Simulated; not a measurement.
# CO2: a point defect seen from the nuclei (Bi on a C site)

Wanted: the field gradients around Bi on a C site in CO2, cell charge 0, before and after the neighbours move. The cell is a supercell built from an entry of the Crystallography Open Database (COD). Planned: a single point, then a relaxation, then r2SCAN, then a check of chi_scale with n_extra_bands.

Computed with an electronic-structure code (DFT, PBE, plane-wave PAW, default files, scalar-relativistic, as far as a step names no other, unless a step's input says otherwise).

1 further run of the same task is left out (it didn't finish).

### 1 The structure to begin with

The structure is orthorhombic, space group Cmmm (No. 65). The conventional cell has a = 9.945 Å, b = 9.945 Å, c = 8.209 Å, α = 90.00°, β = 90.00°, γ = 90.00°. Bi (site symmetry mmm) has 2 O at 1.14 Å as nearest neighbours. Around C (site symmetry mmm) lie 2 O at 1.14 Å. C (site symmetry 2/m) has 2 O at 1.14 Å as nearest neighbours. Around C (site symmetry m) lie 2 O at 1.14 Å. Only part of the 17 independent sites is listed.

Coordinates:

```xyz
48
Lattice="7.0322 0.0000 0.0000 0.0000 7.0322 0.0000 0.0000 0.0000 8.2086" Properties=species:S:1:pos:R:3 pbc="T T T"
Bi    0.0000    0.0000    0.0000
C     0.0000    0.0000    4.1043
C     0.0000    3.5161    0.0000
C     0.0000    3.5161    4.1043
C     3.5161    0.0000    0.0000
C     3.5161    0.0000    4.1043
C     3.5161    3.5161    0.0000
C     3.5161    3.5161    4.1043
C     1.7580    1.7580    2.0522
C     1.7580    1.7580    6.1565
C     1.7580    5.2741    2.0522
C     1.7580    5.2741    6.1565
C     5.2741    1.7580    2.0522
C     5.2741    1.7580    6.1565
C     5.2741    5.2741    2.0522
C     5.2741    5.2741    6.1565
O     0.8087    0.8087    0.0000
O     0.8087    0.8087    4.1043
O     0.8087    4.3248    0.0000
O     0.8087    4.3248    4.1043
O     4.3248    0.8087    0.0000
O     4.3248    0.8087    4.1043
O     4.3248    4.3248    0.0000
O     4.3248    4.3248    4.1043
O     0.9493    2.5668    2.0522
O     0.9493    2.5668    6.1565
O     0.9493    6.0829    2.0522
O     0.9493    6.0829    6.1565
O     4.4654    2.5668    2.0522
O     4.4654    2.5668    6.1565
O     4.4654    6.0829    2.0522
O     4.4654    6.0829    6.1565
O     2.7074    2.7074    0.0000
O     2.7074    2.7074    4.1043
O     2.7074    6.2235    0.0000
O     2.7074    6.2235    4.1043
O     6.2235    2.7074    0.0000
O     6.2235    2.7074    4.1043
O     6.2235    6.2235    0.0000
O     6.2235    6.2235    4.1043
O     2.5668    0.9493    2.0522
O     2.5668    0.9493    6.1565
O     2.5668    4.4654    2.0522
O     2.5668    4.4654    6.1565
O     6.0829    0.9493    2.0522
O     6.0829    0.9493    6.1565
O     6.0829    4.4654    2.0522
O     6.0829    4.4654    6.1565
```

Atom 1 of the input is the impurity.

### 2 Single point at the given positions

input.yaml reads:

```yaml
crystal:
  lattice:
    - [7.0322, 0.0, 0.0]
    - [0.0, 7.0322, 0.0]
    - [0.0, 0.0, 8.2086]
  atoms:
    - { symbol: Bi, position: [0.0, 0.0, 0.0], spin: 1.0 }
    - { symbol: C, position: [0.0, 0.0, 0.5] }
    - { symbol: C, position: [0.0, 0.5, 0.0] }
    - { symbol: C, position: [0.0, 0.5, 0.5] }
    - { symbol: C, position: [0.5, 0.0, 0.0] }
    - { symbol: C, position: [0.5, 0.0, 0.5] }
    - { symbol: C, position: [0.5, 0.5, 0.0] }
    - { symbol: C, position: [0.5, 0.5, 0.5] }
    - { symbol: C, position: [0.25, 0.25, 0.25] }
    - { symbol: C, position: [0.25, 0.25, 0.75] }
    - { symbol: C, position: [0.25, 0.75, 0.25] }
    - { symbol: C, position: [0.25, 0.75, 0.75] }
    - { symbol: C, position: [0.75, 0.25, 0.25] }
    - { symbol: C, position: [0.75, 0.25, 0.75] }
    - { symbol: C, position: [0.75, 0.75, 0.25] }
    - { symbol: C, position: [0.75, 0.75, 0.75] }
    - { symbol: O, position: [0.115, 0.115, 0.0] }
    - { symbol: O, position: [0.115, 0.115, 0.5] }
    - { symbol: O, position: [0.115, 0.615, 0.0] }
    - { symbol: O, position: [0.115, 0.615, 0.5] }
    - { symbol: O, position: [0.615, 0.115, 0.0] }
    - { symbol: O, position: [0.615, 0.115, 0.5] }
    - { symbol: O, position: [0.615, 0.615, 0.0] }
    - { symbol: O, position: [0.615, 0.615, 0.5] }
    - { symbol: O, position: [0.135, 0.365, 0.25] }
    - { symbol: O, position: [0.135, 0.365, 0.75] }
    - { symbol: O, position: [0.135, 0.865, 0.25] }
    - { symbol: O, position: [0.135, 0.865, 0.75] }
    - { symbol: O, position: [0.635, 0.365, 0.25] }
    - { symbol: O, position: [0.635, 0.365, 0.75] }
    - { symbol: O, position: [0.635, 0.865, 0.25] }
    - { symbol: O, position: [0.635, 0.865, 0.75] }
    - { symbol: O, position: [0.385, 0.385, 0.0] }
    - { symbol: O, position: [0.385, 0.385, 0.5] }
    - { symbol: O, position: [0.385, 0.885, 0.0] }
    - { symbol: O, position: [0.385, 0.885, 0.5] }
    - { symbol: O, position: [0.885, 0.385, 0.0] }
    - { symbol: O, position: [0.885, 0.385, 0.5] }
    - { symbol: O, position: [0.885, 0.885, 0.0] }
    - { symbol: O, position: [0.885, 0.885, 0.5] }
    - { symbol: O, position: [0.365, 0.135, 0.25] }
    - { symbol: O, position: [0.365, 0.135, 0.75] }
    - { symbol: O, position: [0.365, 0.635, 0.25] }
    - { symbol: O, position: [0.365, 0.635, 0.75] }
    - { symbol: O, position: [0.865, 0.135, 0.25] }
    - { symbol: O, position: [0.865, 0.135, 0.75] }
    - { symbol: O, position: [0.865, 0.635, 0.25] }
    - { symbol: O, position: [0.865, 0.635, 0.75] }
magnetization:
  spin_polarized: true
kpoints:
  mp_grid: { grid: [3, 3, 3] }
scf:
  occupations: { method: fermi_dirac, width: 0.01 }
hamiltonian:
  xc: pbe
  pseudopotentials: { kind: paw }
output:
  forces: true
  stress: true
  populations: true
  efg:
    quadrupole_moments_barn: { Bi: -0.516, O: -0.02558 }
    contact_densities: true
```

On the command line:

```sh
dft run input.yaml --threads 4 --pin off --max-ram 8192MiB --backend cpu --events-out ev --progress --plain --runs-dir out
```

Output:

```text
Warning: RAYON_NUM_THREADS=4 ignored (pool sized by the plan → 4); use --threads N
Bi: output.efg is read without spin–orbit coupling, which moves field gradients at and beside such atoms by some per cent and up to a factor of two; PAW files take it under magnetization.noncollinear and magnetization.spin_orbit
Engine: dft, x86_64-unknown-linux-gnu
Pseudopotentials: kind: paw
Pseudopotential: Bi, paw, valence charge 15, recommended cutoff 420 eV (normal), Bi.paw
Pseudopotential: C, paw, valence charge 4, recommended cutoff 420 eV (normal), C.paw
Pseudopotential: O, paw, valence charge 6, recommended cutoff 420 eV (normal), O.paw
Functional definition: PBE
  parameter kappa = 0.804
  parameter beta = 0.06672455060314922
  exchange = pbe_x(kappa = kappa, mu = beta*pi^2/3)
  correlation = pbe_c(beta = beta)
Crystal: 48 atoms, lattice volume = 405.930 Å³
Basis set: ecut = 420 eV, 7943 PW (Γ), exchange–correlation on 96×96×120 points (8 copies of the dense FFT grid, shifted against one another)
Bands: 182, of which v1, the nominal top of the filled ones, is band 134 counted from 1 (133 counted from 0)
Symmetry: 8 space group operations
Space group: Cmmm (ITA 65), of the structure as read, at distance tolerance 7.4e-5 Å
Magnetic group: BNS 65.481 (UNI 579), of the structure as read, at distance tolerance 7.4e-5 Å
k-points: 8 of 27
Non-local potential: Bi, projectors of the file, l = 0: 2, l = 1: 2, l = 2: 2, l = 3: 2
Non-local potential: C, projectors of the file, l = 0: 2, l = 1: 2, l = 2: 1
Non-local potential: O, projectors of the file, l = 0: 2, l = 1: 2, l = 2: 1
PAW form: soft (Blöchl's): semilocal exchange-correlation on the pseudo side does not see the compensation charge
PAW one-centre angular grid: Bi, 590 points (default); XC on 64 Gauss nodes
PAW one-centre angular grid: C, 110 points (default); XC on 64 Gauss nodes
PAW one-centre angular grid: O, 110 points (default); XC on 64 Gauss nodes
Starting moments: Σ|m| = 1 μB on 1 of 48 sites
Initial wavefunctions: pseudopotential atomic-orbital guess
Functional: x = pbe(κ = 0.804, μ = 0.2195149727645171), c = pbe(β = 0.06672455060314922)
SCF iter   1: F=—  HF=-34223.803600 eV  |F-HF|=—  |Δ(HF+E_count)|=         —  Δρ=9.04e-2 (↑8.89e-2 ↓9.04e-2)  dr2=9.16e1  dr2_m=3.79e-1  M=0.232 μB ∫|m|=0.242 μB  β_m=0.30  ethr=3.10e-3  ⟨swp⟩=5.8  Hψ=13315  notcnv=0  defer=77
preconditioner: auto → Kerker (q_TF=auto, 2.544 Å⁻¹)  [metal: Δε(μ)=0.014 eV  Ē_g=17.937 eV  σ=0.010 eV  W_gap=0.33  n_scr=118 (ndim 8)  ℏωp=29.4 eV  f_vac=0.000  D(μ)=12.90/eV (n_scr^D=90)]
spin=Collinear: Kerker preconditioning applied to the charge; magnetization (m = ρ↑ − ρ↓) channel mixes plain (no charge-response kernel on spin).
SCF iter   2: F=—  HF=-34204.844622 eV  |F-HF|=—  |Δ(HF+E_count)|=    1.90e1  Δρ=5.47e-2 (↑5.34e-2 ↓5.47e-2)  dr2=3.73e1  dr2_m=1.89e-1  M=0.214 μB ∫|m|=0.223 μB  β_m=0.30  ethr=3.10e-3  ⟨swp⟩=2.9  Hψ=5618  notcnv=0  defer=675
SCF iter   3: F=—  HF=-34194.449920 eV  |F-HF|=—  |Δ(HF+E_count)|=    1.04e1  Δρ=2.18e-2 (↑2.06e-2 ↓2.18e-2)  dr2=5.09e0  dr2_m=9.19e-2  M=0.351 μB ∫|m|=0.358 μB  β_m=0.30  ethr=3.10e-3  ⟨swp⟩=3.6  Hψ=6457  notcnv=0  defer=674
[... 4 lines left out ...]
spin-set hold released at iteration 6 (site moments contracting): the magnetisation degrees of freedom join the quasi-Newton model from the next iteration; the mixer history was flushed
[... 2 lines left out ...]
spin=Collinear: Resta preconditioning applied to the charge; magnetization (m = ρ↑ − ρ↓) channel mixes plain (no charge-response kernel on spin).
[... 5 lines left out ...]
SCF iter  13: F=—  HF=-34193.255371 eV  |F-HF|=—  |Δ(HF+E_count)|=   1.74e-6  Δρ=1.11e-5 (↑1.08e-5 ↓1.11e-5)  dr2=1.38e-6  dr2_m=1.88e-8  M=0.335 μB ∫|m|=0.350 μB  β_m=0.71  ethr=1.74e-9  ⟨swp⟩=2.0  Hψ=4288  notcnv=0  defer=672
SCF iter  14: F=—  HF=-34193.255371 eV  |F-HF|=—  |Δ(HF+E_count)|=   1.06e-7  Δρ=2.09e-6 (↑2.09e-6 ↓1.84e-6)  dr2=4.73e-8  dr2_m=1.96e-9  M=0.335 μB ∫|m|=0.350 μB  β_m=0.82  ethr=3.75e-11  ⟨swp⟩=14.6  Hψ=21451  notcnv=0
[... 88 lines left out ...]
  atom  30  O  V_zz =    +6.518606   η = 0.0402   by run symmetry: allowed   C_q = -4.0319 MHz
            electrostatic potential = -620.351551 V   contact ρ = 2159.187315 e/Å³   contact ρ_s (e/Å³): all electrons +0.006885, valence +0.014039
  atom  31  O  V_zz =    +6.824157   η = 0.0236   by run symmetry: allowed   C_q = -4.2209 MHz
            electrostatic potential = -620.634770 V   contact ρ = 2158.769500 e/Å³   contact ρ_s (e/Å³): all electrons +0.005322, valence +0.006000
  atom  32  O  V_zz =    +6.824157   η = 0.0236   by run symmetry: allowed   C_q = -4.2209 MHz
            electrostatic potential = -620.634770 V   contact ρ = 2158.769500 e/Å³   contact ρ_s (e/Å³): all electrons +0.005322, valence +0.006000
  atom  33  O  V_zz =    +6.579270   η = 0.0822   by run symmetry: allowed   C_q = -4.0694 MHz
            electrostatic potential = -620.800298 V   contact ρ = 2159.074443 e/Å³   contact ρ_s (e/Å³): all electrons +0.011930, valence +0.013781
  atom  34  O  V_zz =    +6.827306   η = 0.0698   by run symmetry: allowed   C_q = -4.2228 MHz
            electrostatic potential = -620.731589 V   contact ρ = 2158.796208 e/Å³   contact ρ_s (e/Å³): all electrons +0.000788, valence +0.004437
  atom  35  O  V_zz =    +7.288765   η = 0.1060   by run symmetry: allowed   C_q = -4.5083 MHz
            electrostatic potential = -620.295691 V   contact ρ = 2158.261122 e/Å³   contact ρ_s (e/Å³): all electrons +0.023755, valence +0.029497
  atom  36  O  V_zz =    +6.827984   η = 0.1072   by run symmetry: allowed   C_q = -4.2233 MHz
            electrostatic potential = -620.641984 V   contact ρ = 2158.710791 e/Å³   contact ρ_s (e/Å³): all electrons +0.001564, valence +0.002924
  atom  37  O  V_zz =    +7.288765   η = 0.1060   by run symmetry: allowed   C_q = -4.5083 MHz
            electrostatic potential = -620.295691 V   contact ρ = 2158.261122 e/Å³   contact ρ_s (e/Å³): all electrons +0.023755, valence +0.029497
  atom  38  O  V_zz =    +6.827984   η = 0.1072   by run symmetry: allowed   C_q = -4.2233 MHz
            electrostatic potential = -620.641984 V   contact ρ = 2158.710791 e/Å³   contact ρ_s (e/Å³): all electrons +0.001564, valence +0.002924
  atom  39  O  V_zz =    -2.443949   η = 0.0647   by run symmetry: allowed   C_q = +1.5116 MHz
            electrostatic potential = -624.218461 V   contact ρ = 2155.675421 e/Å³   contact ρ_s (e/Å³): all electrons +0.009380, valence +0.023552
  atom  40  O  V_zz =    +6.752709   η = 0.0878   by run symmetry: allowed   C_q = -4.1767 MHz
            electrostatic potential = -620.568286 V   contact ρ = 2158.892062 e/Å³   contact ρ_s (e/Å³): all electrons +0.001857, valence +0.003512
  atom  41  O  V_zz =    +6.824157   η = 0.0236   by run symmetry: allowed   C_q = -4.2209 MHz
            electrostatic potential = -620.634770 V   contact ρ = 2158.769500 e/Å³   contact ρ_s (e/Å³): all electrons +0.005322, valence +0.006000
  atom  42  O  V_zz =    +6.824157   η = 0.0236   by run symmetry: allowed   C_q = -4.2209 MHz
            electrostatic potential = -620.634770 V   contact ρ = 2158.769500 e/Å³   contact ρ_s (e/Å³): all electrons +0.005322, valence +0.006000
  atom  43  O  V_zz =    +6.518606   η = 0.0402   by run symmetry: allowed   C_q = -4.0319 MHz
            electrostatic potential = -620.351551 V   contact ρ = 2159.187315 e/Å³   contact ρ_s (e/Å³): all electrons +0.006885, valence +0.014039
  atom  44  O  V_zz =    +6.518606   η = 0.0402   by run symmetry: allowed   C_q = -4.0319 MHz
            electrostatic potential = -620.351551 V   contact ρ = 2159.187315 e/Å³   contact ρ_s (e/Å³): all electrons +0.006885, valence +0.014039
  atom  45  O  V_zz =    +7.795768   η = 0.2020   by run symmetry: allowed   C_q = -4.8219 MHz
            electrostatic potential = -619.879282 V   contact ρ = 2157.718706 e/Å³   contact ρ_s (e/Å³): all electrons +0.065550, valence +0.063397
  atom  46  O  V_zz =    +7.795768   η = 0.2020   by run symmetry: allowed   C_q = -4.8219 MHz
            electrostatic potential = -619.879282 V   contact ρ = 2157.718706 e/Å³   contact ρ_s (e/Å³): all electrons +0.065550, valence +0.063397
  atom  47  O  V_zz =    +6.824157   η = 0.0236   by run symmetry: allowed   C_q = -4.2209 MHz
            electrostatic potential = -620.634770 V   contact ρ = 2158.769500 e/Å³   contact ρ_s (e/Å³): all electrons +0.005322, valence +0.006000
  atom  48  O  V_zz =    +6.824157   η = 0.0236   by run symmetry: allowed   C_q = -4.2209 MHz
            electrostatic potential = -620.634770 V   contact ρ = 2158.769500 e/Å³   contact ρ_s (e/Å³): all electrons +0.005322, valence +0.006000
--- Band table (eV; the first three rows and the last of 16) ---
[... 4 lines left out ...]
--- Löwdin populations: 48 sites ---
  site symbol       q [e]    m [muB]
[... 48 lines left out ...]
  spilling = 0.012525 (of n_electrons = 267.000000)
```

It took 64 s on 4 threads of AMD EPYC 7R43 (Zen 3), shared host; peak memory 2.4 GiB.

At the end: no gap over 0.1 eV on the mesh, largest force 223.494 eV/Å, pressure 105.6 GPa, net moment 0.33 μB.

Site by site (atoms counted from 1): 11 of 17, those nearest the defect, the farthest of each element and the two largest gradients.

```csv
site,atoms,distance from the defect (Å),V_zz (10²¹ V/m²),η,C_Q (MHz)
Bi,1,0.00,-601.1,0.03,7500 (²⁰⁹Bi)
O17,"17, 39",1.14,-2.44,0.06,1.51 (¹⁷O)
O27,"27, 28, 45, 46",2.45,7.80,0.20,-4.82 (¹⁷O)
O19,"19, 21, 35, 37",2.83,7.29,0.11,-4.51 (¹⁷O)
C9,"9, 10, 15, 16",3.22,-2.95,0.05,–
C11,"11, 12, 13, 14",3.22,-2.61,0.24,–
O25,"25, 26, 31, 32, …",3.42,6.82,0.02,-4.22 (¹⁷O)
C3,"3, 5",3.52,-2.69,0.19,–
O23,"23, 33",3.83,6.58,0.08,-4.07 (¹⁷O)
O24,"24, 34",5.61,6.83,0.07,-4.22 (¹⁷O)
C8,8,6.45,-2.86,0.03,–
```

Conventions: |V_zz| ≥ |V_yy| ≥ |V_xx|, η = (V_xx − V_yy)/V_zz, C_Q = eQV_zz/h. Q values from Pyykkö, Mol. Phys. 116, 1328 (2018). A dash under C_Q marks elements without a common quadrupolar isotope.

Direction of the V_zz axis (Cartesian unit vector):

```csv
site,atom,x,y,z
Bi,1,0.71,0.71,0.00
C2,2,0.71,0.71,0.00
C3,3,0.69,0.72,0.00
C4,4,0.71,0.71,0.00
C7,7,0.71,0.71,0.00
C8,8,0.71,0.71,0.00
C9,9,0.71,-0.71,0.00
C11,11,0.71,-0.71,0.02
O17,17,-0.71,0.71,0.00
O18,18,0.71,0.71,0.00
```

(Part 1 of 4 ends here.)
